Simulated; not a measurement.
# LiH5: from a guess to a relaxed structure, part 2 of 2

Where does this trial cell of LiH5 go when cell and atoms are let free?

DFT PBE, scalar-relativistic, plane waves, PAW.

## Step 4: Full relaxation

The end of the coarse run is made exact in the group found at a tolerance of 0.06 Å and reduced to its primitive cell.

Contents of input.yaml:

```yaml
crystal:
  lattice:
    - [3.5363259151, 0.0, 0.0]
    - [-1.7681629575, 3.0625480785, 0.0]
    - [0.0, 0.0, 2.8441634249]
  atoms:
    - { symbol: Li, position: [0.0, 0.0, 0.5] }
    - { symbol: H, position: [0.6666666667, 0.3333333333, 0.5] }
    - { symbol: H, position: [0.521490667, 0.0429813341, 0.0] }
    - { symbol: H, position: [0.521490667, 0.478509333, 0.0] }
    - { symbol: H, position: [0.9570186659, 0.478509333, 0.0] }
    - { symbol: H, position: [0.3333333333, 0.6666666667, 0.0] }
basis:
  ecutwfc: 420
kpoints:
  mp_grid: { grid: [12, 12, 14] }
hamiltonian:
  xc: pbe
scf:
  occupations: { method: gaussian, width: 0.1 }
output:
  forces: true
  stress: true
  eigenvalues: true
  write_density: true
  write_potential: true
  elf: true
  volumetric_format: npy
relax:
  adjacent_minimum: "off"
  f_tol: 0.01
  max_steps: 80
  cell: { stress_tol: 0.05 }
```

Run with:

```bash
$ dft run input.yaml --threads 1 --pin off --max-ram 2048MiB --backend cpu --events-out ev --progress --plain --runs-dir out
```

Log:

```text
Warning: RAYON_NUM_THREADS=1 ignored (pool sized by the plan → 1); use --threads N
Engine: dft, aarch64-unknown-linux-gnu
Pseudopotentials: kind: paw
Pseudopotential: Li, paw, valence charge 3, recommended cutoff 420 eV (normal), Li.paw
Pseudopotential: H, paw, valence charge 1, recommended cutoff 420 eV (normal), H.paw
Functional definition: PBE
  parameter kappa = 0.804
  parameter beta = 0.06672455060314922
  exchange = pbe_x(kappa = kappa, mu = beta*pi^2/3)
  correlation = pbe_c(beta = beta)
Crystal: 6 atoms, lattice volume = 30.803 Å³
Basis set: ecut = 420 eV, 615 PW (Γ), exchange–correlation on 48×48×40 points (8 copies of the dense FFT grid, shifted against one another)
Bands: 10, of which v1, the nominal top of the filled ones, is band 4 counted from 1 (3 counted from 0)
Symmetry: 12 space group operations
Space group: P-6m2 (ITA 187), of the structure as read, at distance tolerance 3.1e-5 Å
k-points: 152 of 2016 (time reversal used)
Non-local potential: Li, projectors of the file, l = 0: 3, l = 1: 2, l = 2: 1
Non-local potential: H, projectors of the file, l = 0: 2, l = 1: 1
PAW form: soft (Blöchl's): semilocal exchange-correlation on the pseudo side does not see the compensation charge
PAW one-centre angular grid: Li, 110 points (default); XC on 64 Gauss nodes
PAW one-centre angular grid: H, 110 points (default); XC on 64 Gauss nodes
Initial density: superposition of atomic densities (neutral atoms: chi_scale 0, normalization atom), corrected by the library's trained network
Initial wavefunctions: pseudopotential atomic-orbital guess
Functional: x = pbe(κ = 0.804, μ = 0.2195149727645171), c = pbe(β = 0.06672455060314922)
SCF iter   1: F=—  HF=-280.219107 eV  |F-HF|=—  |Δ(HF+E_count)|=         —  Δρ=1.09e-2  dr2=4.73e-2  ethr=1.77e-3  ⟨swp⟩=4.5  Hψ=8718  notcnv=0
preconditioner: auto → none  [metal: Δε(μ)=0.021 eV  Ē_g=13.037 eV  σ=0.100 eV  W_gap=0.11  n_scr=6 (ndim 8)  ℏωp=16.4 eV  f_vac=0.000  D(μ)=0.98/eV (n_scr^D=8)  sad-step TF]
SCF iter   2: F=—  HF=-280.208900 eV  |F-HF|=—  |Δ(HF+E_count)|=   1.02e-2  Δρ=5.16e-3  dr2=1.24e-2  ethr=5.91e-4  ⟨swp⟩=1.0  Hψ=2736  notcnv=0
SCF iter   3: F=—  HF=-280.206456 eV  |F-HF|=—  |Δ(HF+E_count)|=   2.44e-3  Δρ=7.20e-4  dr2=1.84e-4  ethr=1.55e-4  ⟨swp⟩=1.6  Hψ=1455  notcnv=0
SCF iter   4: F=—  HF=-280.206479 eV  |F-HF|=—  |Δ(HF+E_count)|=   2.32e-5  Δρ=2.07e-4  dr2=7.81e-6  ethr=2.30e-6  ⟨swp⟩=2.2  Hψ=1635  notcnv=0
SCF iter   5: F=—  HF=-280.206489 eV  |F-HF|=—  |Δ(HF+E_count)|=   1.04e-5  Δρ=1.34e-5  dr2=4.58e-8  ethr=9.76e-8  ⟨swp⟩=2.0  Hψ=1704  notcnv=0  defer=4
SCF iter   6: F=-280.206489 eV  HF=-280.206489 eV  |F-HF|=3.90e-10  |Δ(HF+E_count)|=   1.16e-8  Δρ=2.76e-6  dr2=1.83e-9  ethr=5.73e-10  ⟨swp⟩=7.8  Hψ=8193  notcnv=0
SCF 1 converged in 6 iterations: F = -280.206489 eV  dr2 = 1.83e-9
relax step   1: F+E_penalty+E_count = -280.20648933 eV  Δ(F+E_penalty+E_count) = +0.000e0 eV  max|allowed force component| = 1.013e-1 eV/Å  Δτ_max = 0.0000 Å  P = +0.184 GPa  Ω = 30.803 Å³  (6 SCF iters, dr2 threshold 1.00e-7 eV, accepted)
Crystal: 6 atoms, lattice volume = 31.289 Å³
Basis set: ecut = 420 eV, 597 PW (Γ), exchange–correlation on 48×48×40 points (8 copies of the dense FFT grid, shifted against one another)
Initial density: handed on by an earlier stage of this run
Initial wavefunctions: those handed on with the density
iter 1 solved again at ethr=2.93e-4 eV; its pass at ethr=3.10e-3 eV (dr2=2.35e-2 eV) is discarded
SCF iter   1: F=—  HF=-280.250672 eV  |F-HF|=—  |Δ(HF+E_count)|=         —  Δρ=8.26e-3  dr2=2.39e-2  ethr=2.93e-4  ⟨swp⟩=1.4  Hψ=11845  notcnv=0
preconditioner: auto → none  [metal: Δε(μ)=0.016 eV  Ē_g=12.989 eV  σ=0.100 eV  W_gap=0.09  n_scr=6 (ndim 8)  ℏωp=16.3 eV  f_vac=0.000  D(μ)=0.76/eV (n_scr^D=6)]
SCF iter   2: F=—  HF=-280.243205 eV  |F-HF|=—  |Δ(HF+E_count)|=   7.47e-3  Δρ=1.49e-3  dr2=3.71e-4  ethr=2.93e-4  ⟨swp⟩=1.7  Hψ=1693  notcnv=0
SCF iter   3: F=—  HF=-280.243321 eV  |F-HF|=—  |Δ(HF+E_count)|=   1.15e-4  Δρ=7.07e-4  dr2=8.11e-5  ethr=4.63e-6  ⟨swp⟩=1.1  Hψ=1671  notcnv=0
SCF iter   4: F=-280.243370 eV  HF=-280.243370 eV  |F-HF|=2.16e-7  |Δ(HF+E_count)|=   4.87e-5  Δρ=3.45e-5  dr2=2.79e-7  ethr=7.50e-9  ⟨swp⟩=6.5  Hψ=9567  notcnv=0
SCF 2 converged in 4 iterations: F = -280.243370 eV  dr2 = 2.79e-7
relax step   2: F+E_penalty+E_count = -280.24336977 eV  Δ(F+E_penalty+E_count) = -3.688e-2 eV  max|allowed force component| = 1.488e-1 eV/Å  Δτ_max = 0.0586 Å  P = -0.222 GPa  Ω = 31.289 Å³  energy of the carried Pulay correction = -7.916e-4 eV  (4 SCF iters, dr2 threshold 6.00e-7 eV, accepted)
Crystal: 6 atoms, lattice volume = 31.228 Å³
Basis set: ecut = 420 eV, 621 PW (Γ), exchange–correlation on 48×48×40 points (8 copies of the dense FFT grid, shifted against one another)
iter 1 solved again at ethr=1.70e-4 eV; its pass at ethr=3.10e-3 eV (dr2=1.36e-2 eV) is discarded
SCF iter   1: F=—  HF=-280.269423 eV  |F-HF|=—  |Δ(HF+E_count)|=         —  Δρ=6.58e-3  dr2=1.36e-2  ethr=1.70e-4  ⟨swp⟩=1.4  Hψ=12706  notcnv=0
preconditioner: auto → none  [metal: Δε(μ)=0.030 eV  Ē_g=13.051 eV  σ=0.100 eV  W_gap=0.17  n_scr=6 (ndim 8)  ℏωp=16.3 eV  f_vac=0.000  D(μ)=0.81/eV (n_scr^D=6)]
SCF iter   2: F=—  HF=-280.265954 eV  |F-HF|=—  |Δ(HF+E_count)|=   3.47e-3  Δρ=1.46e-3  dr2=3.67e-4  ethr=1.70e-4  ⟨swp⟩=1.4  Hψ=1640  notcnv=0
SCF iter   3: F=—  HF=-280.266143 eV  |F-HF|=—  |Δ(HF+E_count)|=   1.89e-4  Δρ=6.98e-4  dr2=7.52e-5  ethr=4.58e-6  ⟨swp⟩=1.4  Hψ=1677  notcnv=0
SCF iter   4: F=-280.266228 eV  HF=-280.266227 eV  |F-HF|=9.27e-7  |Δ(HF+E_count)|=   8.42e-5  Δρ=5.77e-5  dr2=5.51e-7  ethr=7.50e-9  ⟨swp⟩=7.3  Hψ=10195  notcnv=0
SCF 3 converged in 4 iterations: F = -280.266228 eV  dr2 = 5.51e-7
relax step   3: F+E_penalty+E_count = -280.26622808 eV  Δ(F+E_penalty+E_count) = -2.286e-2 eV  max|allowed force component| = 5.574e-1 eV/Å  Δτ_max = 0.0576 Å  P = +0.402 GPa  Ω = 31.228 Å³  energy of the carried Pulay correction = -6.929e-4 eV  (4 SCF iters, dr2 threshold 6.00e-7 eV, accepted)
[... from here on, the SCF cycles and remarks between the steps are left out ...]
relax step   4: F+E_penalty+E_count = -280.31627229 eV  Δ(F+E_penalty+E_count) = -5.004e-2 eV  max|allowed force component| = 2.892e-1 eV/Å  Δτ_max = 0.0282 Å  P = +0.568 GPa  Ω = 30.416 Å³  energy of the carried Pulay correction = +6.398e-4 eV  (4 SCF iters, dr2 threshold 6.00e-7 eV, accepted)
relax step   5: F+E_penalty+E_count = -280.34102967 eV  Δ(F+E_penalty+E_count) = -2.476e-2 eV  max|allowed force component| = 4.877e-3 eV/Å  Δτ_max = 0.0208 Å  P = +0.923 GPa  Ω = 29.517 Å³  energy of the carried Pulay correction = +2.157e-3 eV  (5 SCF iters, dr2 threshold 6.00e-7 eV, accepted)
relax step   6: F+E_penalty+E_count = -280.34292581 eV  Δ(F+E_penalty+E_count) = -1.896e-3 eV  max|allowed force component| = 1.272e-2 eV/Å  Δτ_max = 0.0067 Å  P = +0.443 GPa  Ω = 29.659 Å³  energy of the carried Pulay correction = +1.913e-3 eV  (4 SCF iters, dr2 threshold 6.00e-7 eV, accepted)
relax step   7: F+E_penalty+E_count = -280.34297894 eV  Δ(F+E_penalty+E_count) = -5.313e-5 eV  max|allowed force component| = 8.121e-4 eV/Å  Δτ_max = 0.0011 Å  P = -0.073 GPa  Ω = 30.012 Å³  energy of the carried Pulay correction = +1.315e-3 eV  (4 SCF iters, dr2 threshold 6.00e-7 eV, accepted)
relax step   8: F+E_penalty+E_count = -280.34309928 eV  Δ(F+E_penalty+E_count) = -1.203e-4 eV  max|allowed force component| = 7.033e-4 eV/Å  Δτ_max = 0.0004 Å  P = -0.010 GPa  Ω = 29.964 Å³  energy of the carried Pulay correction = +1.397e-3 eV  (3 SCF iters, dr2 threshold 9.36e-8 eV, accepted)
relax step   9: F+E_penalty+E_count = -280.34502479 eV  Δ(F+E_penalty+E_count) = -1.926e-3 eV  max|allowed force component| = 1.132e-3 eV/Å  Δτ_max = 0.0000 Å  P = +0.017 GPa  Ω = 29.964 Å³  stress off target by 1.47e-1 GPa  SCF on the basis re-selected at this cell (its energy is not comparable with the rows above)  (5 SCF iters)
relax step  10: F+E_penalty+E_count = -280.34508227 eV  Δ(F+E_penalty+E_count) = -5.748e-5 eV  max|allowed force component| = 6.681e-4 eV/Å  Δτ_max = 0.0005 Å  P = +0.005 GPa  Ω = 29.959 Å³  energy of the carried Pulay correction = +1.994e-5 eV  (3 SCF iters, dr2 threshold 5.43e-8 eV, accepted)
iter 1 solved again at ethr=1.23e-7 eV; its pass at ethr=3.10e-3 eV (dr2=9.87e-6 eV) is discarded
SCF iter   1: F=—  HF=-280.345071 eV  |F-HF|=—  |Δ(HF+E_count)|=         —  Δρ=1.43e-5  dr2=2.38e-8  ethr=1.23e-7  ⟨swp⟩=1.8  Hψ=11846  notcnv=0
SCF iter   2: F=—  HF=-280.345067 eV  |F-HF|=—  |Δ(HF+E_count)|=   4.51e-6  Δρ=7.14e-6  dr2=5.13e-9  ethr=2.97e-10  ⟨swp⟩=2.0  Hψ=2130  notcnv=0
SCF iter   3: F=—  HF=-280.345067 eV  |F-HF|=—  |Δ(HF+E_count)|=   1.08e-8  Δρ=8.08e-7  dr2=1.45e-10  ethr=6.41e-11  ⟨swp⟩=2.2  Hψ=2028  notcnv=0
SCF iter   4: F=-280.345067 eV  HF=-280.345067 eV  |F-HF|=2.01e-11  |Δ(HF+E_count)|=  1.61e-10  Δρ=2.18e-7  dr2=9.25e-12  ethr=1.00e-12  ⟨swp⟩=5.0  Hψ=4280  notcnv=0
SCF 11 converged in 4 iterations: F = -280.345067 eV  dr2 = 9.25e-12
relax step  11: F+E_penalty+E_count = -280.34506670 eV  Δ(F+E_penalty+E_count) = +1.556e-5 eV  max|allowed force component| = 6.580e-4 eV/Å  Δτ_max = 0.0000 Å  P = +0.005 GPa  Ω = 29.959 Å³  stress off target by 1.12e-2 GPa  SCF on the basis re-selected at this cell (its energy is not comparable with the rows above)  (4 SCF iters)
basis re-selected at this cell: Δ(F+E_penalty+E_count) = +1.556e-5 eV, ΔP = +0.000 GPa vs the last step (what re-selecting the basis moved, of the pressure what is left beyond the Pulay correction that the steps carried, after the strain that the cell walked since its last selection, with what the two solves' SCF thresholds leave and, on support functions, any second-order correction that the steps lacked; it is no measure of the basis error at this ecutwfc). This SCF's stress stands 1.12e-2 GPa from its target on what of the cell is left free (relax.cell.stress_tol is 5.00e-2 GPa) and its largest allowed force component is 6.58e-4 eV/Å (relax.f_tol is 1.00e-2 eV/Å): within both
SCF converged after 4 iterations
Free energy (F): -280.345067 eV
Harris-Foulkes:  -280.345067 eV  (|F-HF|=2.01e-11)
Internal energy: -280.342330 eV  (E = F + TS)
E sigma→0 (E₀):  -280.343699 eV
Entropy (-TS):   -0.002736 eV (-0.456 meV/atom)
Fermi energy:    2.527529 eV
--- Per-component energies (eV) ---
  E_band       = -105.651535
  E_kinetic    = 86.540490
  E_local      = -153.135067  (includes V_loc(G=0)·N_el)
  E_nonlocal   = -26.773860
  E_hartree    = 37.013028
  E_xc         = -54.790144
  E_vxc        = -71.043739  (∫ρ·V_xc dr)
  E_paw        = -23.053200  (= ΣΔE_a)
  E_vpaw       = -15.260542  (= ΣTr[D̂ρ^β])
  E_aug_tail   = -0.004870  (compensation charges beyond the density's cutoff)
  E_ewald      = -146.138708
  E_smearing   = -0.002736  (= −TS)
  E_closure    = 0.000000  (closes the sum)
  Σ components = -280.345067   (vs F -280.345067, Δ=0.00e0)
--- Forces (eV/Å), atoms counted from 1 ---
  atom   1  Li     0.00000000     0.00000000    -0.00000000
  atom   2  H      0.00000000    -0.00000000     0.00000000
  atom   3  H      0.00000000     0.00065801     0.00000000
  atom   4  H      0.00056985    -0.00032901    -0.00000000
  atom   5  H     -0.00056985    -0.00032901     0.00000000
  atom   6  H     -0.00000000    -0.00000000     0.00000000
  max |Σ_I F_I| component: 1.36e-17 eV/Å
--- Stress (GPa, compression-positive) ---
        0.011248      -0.000000       0.000000
       -0.000000       0.011248       0.000000
        0.000000       0.000000      -0.006695
  P = ⅓ Tr σ = 0.0053 GPa (0.053 kbar)
--- Band table (eV; the first three rows and the last of 152) ---
  k-point 0: bands = ["-44.0032", "-9.7506", "0.6981", "1.8871", "1.8871", "7.2549", "7.2549", "10.4198", "14.4258", "16.9097"]
  k-point 1: bands = ["-44.0002", "-9.6497", "0.7529", "1.9786", "1.9786", "7.3810", "7.3810", "10.2357", "12.9047", "18.0086"]
  k-point 2: bands = ["-43.9917", "-9.3508", "0.8872", "2.2449", "2.2449", "7.7591", "7.7591", "9.3456", "11.2709", "17.9228"]
  k-point 151: bands = ["-43.9409", "-4.4348", "-1.5496", "-0.1133", "1.6076", "5.7357", "9.5638", "10.1032", "13.1301", "15.0935"]
--- Relaxed structure (9 steps of the walk, 9 accepted, 2 SCFs on fresh bases) ---
  F+E_penalty+E_count = -280.34506670 eV   max|allowed force component| = 6.580e-4 eV/Å   (the final SCF, on the basis selected at the relaxed cell)
  cell:  # Å, volume = 29.9588 Å³
    - [3.76056928075254, -3.069798685311603e-11, 4.087314256782566e-29]
    - [-1.8802846403496847, 3.2567485298384233, -4.336401934023727e-18]
    - [-1.2850851906292593e-33, -4.027181111985134e-18, 2.446169313249343]
  atoms:
    - { symbol: Li, position: [-7.802169417994677e-18, -1.7976753797077626e-17, 0.49999999999999994] }
    - { symbol: H, position: [0.6666666666666666, 0.3333333333333333, 0.49999999999999994] }
    - { symbol: H, position: [0.5090976576556198, 0.018195315311239475, -4.938489350092231e-19] }
    - { symbol: H, position: [0.5090976576556197, 0.4909023423443803, 2.4692446750810303e-19] }
    - { symbol: H, position: [0.9818046846887604, 0.49090234234438024, 2.4692446750112106e-19] }
    - { symbol: H, position: [0.33333333333333326, 0.6666666666666665, 1.925929944387236e-34] }
```

It took 56 s on 1 thread of Arm Neoverse V2, shared host; peak memory 0.34 GiB.

Relaxation path:

| step | energy from step 1 (eV/cell) | largest force component (eV/Å) | pressure (GPa) | volume (Å³) |
| --- | --- | --- | --- | --- |
| 1 | 0.0000 | 0.1013 | 0.18 | 30.80 |
| 2 | -0.0369 | 0.1488 | -0.22 | 31.29 |
| 3 | -0.0597 | 0.5574 | 0.40 | 31.23 |
| 4 | -0.1098 | 0.2892 | 0.57 | 30.42 |
| 5 | -0.1345 | 0.0049 | 0.92 | 29.52 |
| 6 | -0.1364 | 0.0127 | 0.44 | 29.66 |
| 7 | -0.1365 | 0.0008 | -0.07 | 30.01 |
| 8 | -0.1366 | 0.0007 | -0.01 | 29.96 |
| 9 | -0.1385 | 0.0011 | 0.02 | 29.96 |
| 10 | -0.1386 | 0.0007 | 0.01 | 29.96 |
| 11 | -0.1386 | 0.0007 | 0.01 | 29.96 |

Step 1 is the start. Steps 9, 11 each repeat the geometry before them on a plane-wave basis chosen anew, so the energy can jump there without any move.

|  | before | after | change |
| --- | --- | --- | --- |
| a (Å) | 3.536 | 3.761 | +6.3 % |
| b (Å) | 3.536 | 3.761 | +6.3 % |
| c (Å) | 2.844 | 2.446 | -14.0 % |
| volume (Å³/atom) | 5.13 | 4.99 | -2.7 % |
| shortest distance (Å) | 1.152 | 1.145 | -0.7 % |
| space group (0.01 Å) | P-6m2 | P-6m2 | same |

The run keeps the 12 symmetry operations of the start, so it could not have lowered the symmetry.

Density in a lattice plane of the grid's cell (edges 3.76 and 2.45 Å, at 0.018 of the third edge), which holds Li and H.

Values in e/Å³, 8 rows by 12 columns:
```
0.06 0.06 0.07 0.11 0.22 0.47 0.75 0.54 0.25 0.13 0.08 0.07
0.42 0.22 0.08 0.09 0.14 0.24 0.30 0.26 0.16 0.10 0.08 0.18
4.08 2.06 0.19 0.08 0.10 0.14 0.16 0.15 0.11 0.08 0.13 1.57
8.01 4.24 0.40 0.07 0.09 0.12 0.13 0.12 0.09 0.07 0.22 3.28
4.08 2.06 0.19 0.08 0.10 0.14 0.16 0.15 0.11 0.08 0.13 1.57
0.42 0.22 0.08 0.09 0.14 0.24 0.30 0.26 0.16 0.10 0.08 0.18
0.06 0.06 0.07 0.11 0.22 0.47 0.75 0.54 0.25 0.13 0.08 0.07
0.06 0.06 0.08 0.13 0.27 0.69 1.38 0.85 0.32 0.14 0.08 0.06
```
Columns run along the first of these edges and rows up along the second, over one cell in 12 and 8 even steps from the bottom left corner. Atoms in the plane (fractional): Li at (1.00, 0.50), H at (0.51, 1.00).

ELF in the same plane.

Ten even steps from ' ' (0.01) to '@' (0.99):
```
      ....::--++##%%@@@@@@@@@@@@##**==::....    
          ..::==**%%@@@@@@@@@@%%##++--....      
            ..--==**##%%%%%%##**++--::..        
====::      ..::--==++++**++++==--::..      ..--
%%%%**--      ..::::------------::..      ::==##
@@@@%%++..      ..::::::::::::::....      ==##@@
@@@@@@**::      ..::::::::::::::....      ==%%@@
@@@@%%++..      ..::::::::::::::....      ==##@@
%%%%**--      ..::::------------::..      ::==##
====::      ..::--==++++**++++==--::..      ..--
            ..--==**##%%%%%%##**++--::..        
          ..::==**%%@@@@@@@@@@%%##++--....      
      ....::--++##%%@@@@@@@@@@@@##**==::....    
..........::--++##@@@@@@@@@@@@@@%%**==::::......
```
Columns run along the first of these edges and rows up along the second, over one cell in 24 and 14 even steps from the bottom left corner. Atoms in the plane (fractional): Li at (1.00, 0.50), H at (0.51, 1.00).

Both are smooth fields of the valence electrons: close to the nuclei they are not physical.

Outside the cores ELF peaks at 1.00 at H.

## Step 5: Variant: xc pbesol

input.yaml, as its differences from that of step 4:

```diff
@@ -17,3 +17,3 @@
 hamiltonian:
-  xc: pbe
+  xc: pbesol
 scf:
@@ -22,8 +22,4 @@
   forces: true
+  eigenvalues: true
   stress: true
-  eigenvalues: true
-  write_density: true
-  write_potential: true
-  elf: true
-  volumetric_format: npy
 relax:
```

Run with:

```bash
$ dft run input.yaml --threads 1 --pin off --max-ram 2048MiB --backend cpu --events-out ev --progress --plain --runs-dir out
```

Log (excerpt; [...] marks lines left out):

```text
Warning: RAYON_NUM_THREADS=1 ignored (pool sized by the plan → 1); use --threads N
[...]
[... 3 set-up lines as earlier in the session ...]
Functional definition: PBEsol
[...]
Crystal: 6 atoms, lattice volume = 30.803 Å³
Basis set: ecut = 420 eV, 615 PW (Γ), exchange–correlation on 48×48×40 points (8 copies of the dense FFT grid, shifted against one another)
Bands: 10, of which v1, the nominal top of the filled ones, is band 4 counted from 1 (3 counted from 0)
[... 2 set-up lines as earlier in the session ...]
k-points: 152 of 2016 (time reversal used)
[...]
--- Relaxed structure (8 steps of the walk, 8 accepted, 2 SCFs on fresh bases) ---
  F+E_penalty+E_count = -278.09638287 eV   max|allowed force component| = 5.502e-5 eV/Å   (the final SCF, on the basis selected at the relaxed cell)
  cell:  # Å, volume = 29.0532 Å³
    - [3.7289155599250954, -3.043959316154637e-11, 5.194874825153577e-29]
    - [-1.864457779936186, 3.229335603477427, -5.511105804436527e-18]
    - [1.0448143051291713e-33, -5.118119016514803e-18, 2.4126697039195344]
  atoms:
    - { symbol: Li, position: [-6.584591737023319e-18, -1.7411797452689878e-17, 0.5000000000000001] }
    - { symbol: H, position: [0.6666666666666667, 0.33333333333333337, 0.5000000000000001] }
    - { symbol: H, position: [0.5115041807409759, 0.023008361481951595, -3.9795141516102494e-19] }
    - { symbol: H, position: [0.5115041807409758, 0.48849581925902424, 1.989757075833254e-19] }
    - { symbol: H, position: [0.9769916385180483, 0.4884958192590242, 1.9897570757769938e-19] }
    - { symbol: H, position: [0.3333333333333333, 0.6666666666666669, 1.925929944387236e-34] }
```

Wall time 46 s (1 thread of Arm Neoverse V2, shared host); peak memory 0.34 GiB.

| run | ending | energy change | pressure (GPa) | gap (eV) | force (eV/Å) | cycles | time |
| --- | --- | --- | --- | --- | --- | --- | --- |
| step 4 | converged | - | 0.0 | 0.00 | 0.00 | - | 56 s |
| variant | converged | not comparable | 0.0 | 0.00 | 0.00 | - | 46 s |

A change of functional puts the total energy on another scale; the final volume goes from 29.96 to 29.05 Å³.

## Step 6: Outcome

This closing draws on all 2 parts. Changes of volume or cell count from the first structure of part 1.

```
                                                              quantity                                                                       value
                                symmetry at the end (tolerance 0.05 Å)                                                 space group P-6m2 (No. 187)
                                                     conventional cell  a = 3.761 Å, b = 3.761 Å, c = 2.446 Å, α = 90.00°, β = 90.00°, γ = 120.00°
                                                                volume                                                                4.99 Å³/atom
energy over the elements (uncorrected; H, N, O, F and Cl as molecules)                                                               +0.62 eV/atom
                                                       gap on the mesh                                                                none (metal)
```

In words: The symmetry goes from space group P3m1 (No. 156) to space group P-6m2 (No. 187), and the volume per atom shrinks by 39.0 % from the first guess. The formation energy is positive, so the separate elements lie lower. No finished test with a distortion of lower symmetry is shown, so the end may be a saddle point.
